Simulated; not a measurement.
**CH7NOSSi: trial inputs and their diagnosis**

Aim: try 3 inputs for CH7NOSSi as typed, read how each ends, and find what has to change.

The runs use an electronic-structure code, Gaussian basis; the settings change from run to run.

## Step 1: The molecule

An earlier PBE0-D4 in a triple-zeta def2 set relaxation fixed the geometry.

SMILES `C[Si](N)(O)S`, 12 atoms, charge 0, spin multiplicity 1.

Atoms are counted from 1 here; the program's logs count them from 0.

Bond lengths: C1–Si2 1.858 Å, C1–H6 1.093 Å, C1–H7 1.092 Å, C1–H8 1.094 Å, Si2–N3 1.711 Å, Si2–O4 1.645 Å, Si2–S5 2.143 Å, N3–H9 1.006 Å, N3–H10 1.007 Å, O4–H11 0.959 Å, S5–H12 1.343 Å. Angles: Si2–C1–H6 111.6°, Si2–C1–H7 109.8°, Si2–C1–H8 110.9°, H6–C1–H7 107.9°, H6–C1–H8 108.3°, H7–C1–H8 108.2°, C1–Si2–N3 107.3°, C1–Si2–O4 112.7°, C1–Si2–S5 111.9°, N3–Si2–O4 110.6°, N3–Si2–S5 114.2°, O4–Si2–S5 100.1°, Si2–N3–H9 120.4°, Si2–N3–H10 121.2°, H9–N3–H10 111.7°, Si2–O4–H11 115.0°, Si2–S5–H12 93.6°.

## Step 2: Try 1

in.yaml

```yaml
crystal:
  periodic: [false, false, false]
  atoms:
    - {symbol: C, position_ang: [-1.271006, 0.723512, -0.392964]}
    - {symbol: Si, position_ang: [0.211689, -0.053048, 0.412750]}
    - {symbol: N, position_ang: [0.742385, -1.319040, -0.608944]}
    - {symbol: O, position_ang: [-0.111564, -0.624622, 1.920983]}
    - {symbol: S, position_ang: [1.721639, 1.395208, 0.876460]}
    - {symbol: H, position_ang: [-1.004799, 1.227944, -1.325103]}
    - {symbol: H, position_ang: [-1.709073, 1.465397, 0.277392]}
    - {symbol: H, position_ang: [-2.033628, -0.028468, -0.615102]}
    - {symbol: H, position_ang: [0.403761, -1.386061, -1.554242]}
    - {symbol: H, position_ang: [1.664354, -1.713335, -0.515657]}
    - {symbol: H, position_ang: [-0.380730, -1.543980, 1.956830]}
    - {symbol: H, position_ang: [1.844070, 1.801494, -0.398202]}
basis:
  gaussian: {orbitals: STO-3G}
magnetization: {spin_polarized: true, initial_magnetization: 1}
hamiltonian: {xc: {name: PBE}, dispersion: d3bj}
output: {forces: true}
```

Launch:

```bash
$ dft run in.yaml --threads 4 --pin off --events-out ev --progress --plain --max-ram 10444MiB
```

Log:

```text
Error: a molecule whose nuclei and cores have a total charge of 58 cannot have a net charge of 0 together with 1 unpaired electrons
```

Run time: 0.05 s. Hardware: 4 threads of Arm Neoverse V2, shared host.

Diagnosis: The program refused the input. The number of unpaired electrons doesn't fit the electron count. To mend it, make charge and initial_magnetization agree: an even electron count takes an even number of unpaired electrons.

## Step 3: Try 2

in.yaml

```yaml
crystal:
  periodic: [true, true, true]
  atoms:
    - {symbol: C, position_ang: [-1.267323, 0.765463, -0.368628]}
    - {symbol: Si, position_ang: [0.226492, -0.071167, 0.508185]}
    - {symbol: N, position_ang: [0.737790, -1.304490, -0.482846]}
    - {symbol: O, position_ang: [-0.190560, -0.675968, 1.982657]}
    - {symbol: S, position_ang: [1.735814, 1.412327, 0.950332]}
    - {symbol: H, position_ang: [-0.986422, 1.190848, -1.248933]}
    - {symbol: H, position_ang: [-1.579726, 1.434445, 0.366479]}
    - {symbol: H, position_ang: [-2.064510, -0.077004, -0.609321]}
    - {symbol: H, position_ang: [0.493457, -1.397844, -1.625462]}
    - {symbol: H, position_ang: [1.683014, -1.836967, -0.586713]}
    - {symbol: H, position_ang: [-0.319867, -1.708734, 2.058907]}
    - {symbol: H, position_ang: [1.874861, 1.900679, -0.351765]}
basis:
  gaussian: {orbitals: aug-cc-pVDZ}
hamiltonian: {xc: {name: SVWN5}}
accuracy: high
output: {forces: true}
```

The command is unchanged.

Log:

```text
Error: YAML parse error: error: line 2 column 3: crystal: missing field `lattice` (a structure is typed as `lattice` and `atoms`, a molecule's as `atoms` in Å alone, or read from a run's directory, `checkpoint`)
 --> <input>:2:3
  |
1 | crystal:
2 |   periodic: [true, true, true]
  |   ^ crystal: missing field `lattice` (a structure is typed as `lattice` and `atoms`, a molecule's as `atoms` in Å alone, or read from a run's directory, `checkpoint`)
3 |   atoms:
4 |     - {symbol: C, position_ang: [-1.267323, 0.765463, -0.368628]}
  |
```

Run time: 0.05 s. Hardware: 4 threads of Arm Neoverse V2, shared host.

**Diagnosis.** Refused before any calculation. The molecule is marked periodic without a cell. Its coordinates are also moved off the relaxed structure (shortest distance 1.02 Å, against 0.96 Å), and have to be restored too. To mend it, set periodic to false, or give a lattice.

## Step 4: Try 3

in.yaml

```yaml
crystal:
  periodic: [false, false, false]
  atoms:
    - {symbol: C, position_ang: [-1.271006, 0.723512, -0.392964]}
    - {symbol: Si, position_ang: [0.211689, -0.053048, 0.412750]}
    - {symbol: N, position_ang: [0.742385, -1.319040, -0.608944]}
    - {symbol: O, position_ang: [-0.111564, -0.624622, 1.920983]}
    - {symbol: S, position_ang: [1.721639, 1.395208, 0.876460]}
    - {symbol: H, position_ang: [-1.004799, 1.227944, -1.325103]}
    - {symbol: H, position_ang: [-1.709073, 1.465397, 0.277392]}
    - {symbol: H, position_ang: [-2.033628, -0.028468, -0.615102]}
    - {symbol: H, position_ang: [0.403761, -1.386061, -1.554242]}
    - {symbol: H, position_ang: [1.664354, -1.713335, -0.515657]}
    - {symbol: H, position_ang: [-0.380730, -1.543980, 1.956830]}
    - {symbol: H, position_ang: [1.844070, 1.801494, -0.398202]}
basis:
  gaussian: {orbitals: cc-pVTZ, point_charges: [{charge: 0.50, position_ang: [5.975, -0.528, 0.995]}]}
magnetization: {spin_polarized: true, initial_magnetization: 4}
hamiltonian: {xc: {name: BLYP}, dispersion: d4}
output: {forces: true}
```

The command is unchanged.

Log:

```text
Functional definition: BLYP
  name "BLYP"
  cite "Becke, Phys. Rev. A 38, 3098 (1988) doi:10.1103/PhysRevA.38.3098"
  cite "Lee, Yang & Parr, Phys. Rev. B 37, 785 (1988) doi:10.1103/PhysRevB.37.785"
  parameter beta = 0.0042
  parameter a = 0.04918
  parameter b = 0.132
  parameter c = 0.2533
  parameter d = 0.349
  exchange = b88_x(beta = beta)
  correlation = lyp_c(a = a, b = b, c = c, d = d)
1469 factors; their error is unknown
mean field evaluation 1: about -23363.4569 eV, gradient 8.4e1 eV
mean field evaluation 2: about -23072.7590 eV, gradient 2.2e2 eV
mean field evaluation 4: about -23346.2885 eV, gradient 8.4e1 eV
mean field evaluation 8: about -23391.0706 eV, gradient 2.0e1 eV
mean field evaluation 16: about -23393.7216 eV, gradient 3.7e-2 eV
mean field evaluation 32: about -23393.6671 eV, gradient 9.3e-5 eV
mean field evaluation 64: about -23392.8398 eV, gradient 6.4e0 eV
mean field evaluation 96: about -23393.4099 eV, gradient 1.6e0 eV
mean field -23393.66707032 eV, -859.7014080371 hartree, gradient 2.4e-5 eV, S^2 6.005489; 8 other end points of the search recorded, 0 dependent functions left out
the calculation of the forces begins
reference -23393.66746607 eV, -859.7014225808 hartree; 31, 27 occupied and 225, 229 virtual orbitals, 1469 factors
Total energy: -23394.30904102 eV, -859.7250000253 hartree
Atom 0 at    -1.271006     0.723512    -0.392964 Å, force    -0.720311     0.747181     0.031602 eV/Å
Atom 1 at     0.211689    -0.053048     0.412750 Å, force    -1.428593    -0.015508     0.823558 eV/Å
Atom 2 at     0.742385    -1.319040    -0.608944 Å, force     0.505973    -0.343443    -0.310790 eV/Å
Atom 3 at    -0.111564    -0.624622     1.920983 Å, force    -0.073673     0.707786     0.748219 eV/Å
Atom 4 at     1.721639     1.395208     0.876460 Å, force     1.065901     0.555186     5.262026 eV/Å
Atom 5 at    -1.004799     1.227944    -1.325103 Å, force     0.328143     0.054344    -0.204189 eV/Å
Atom 6 at    -1.709073     1.465397     0.277392 Å, force    -0.183792     0.183154     0.147061 eV/Å
Atom 7 at    -2.033628    -0.028468    -0.615102 Å, force    -0.018662    -0.337312     0.063221 eV/Å
Atom 8 at     0.403761    -1.386061    -1.554242 Å, force    -1.006351    -0.565733    -2.323157 eV/Å
Atom 9 at     1.664354    -1.713335    -0.515657 Å, force     1.518505    -1.188954     0.493907 eV/Å
Atom 10 at    -0.380730    -1.543980     1.956830 Å, force    -0.450703    -1.241083     0.197797 eV/Å
Atom 11 at     1.844070     1.801494    -0.398202 Å, force     0.471278     1.449084    -4.925402 eV/Å
Dipole moment:    -0.578302    -0.085012    -0.001555 e Å
```

It took 15 s on 4 threads of Arm Neoverse V2, shared host; peak memory 0.64 GiB.

Diagnosis: The run converged, but a converged run isn't a right one. The spin is set far too high for this molecule. It asks for 4 unpaired electrons; the ground state has 0. Its energy belongs to an excited spin state, not the ground state. Fix: set initial_magnetization back to that of the ground state, and remove the point charge.

## Step 5: How the tries ended

```
try              level      ended                                                            cause    time
  1         PBE/STO-3G    refused  the number of unpaired electrons doesn't fit the electron count  0.05 s
  2  SVWN5/aug-cc-pVDZ    refused                   the molecule is marked periodic without a cell  0.05 s
  3       BLYP/cc-pVTZ  converged                   the spin is set far too high for this molecule    15 s
```

2 refused, 1 converged. A refusal costs next to no computing time. The dangerous case is the input that converges on a wrong geometry, charge, spin, basis or grid: often only a look at the input shows it.
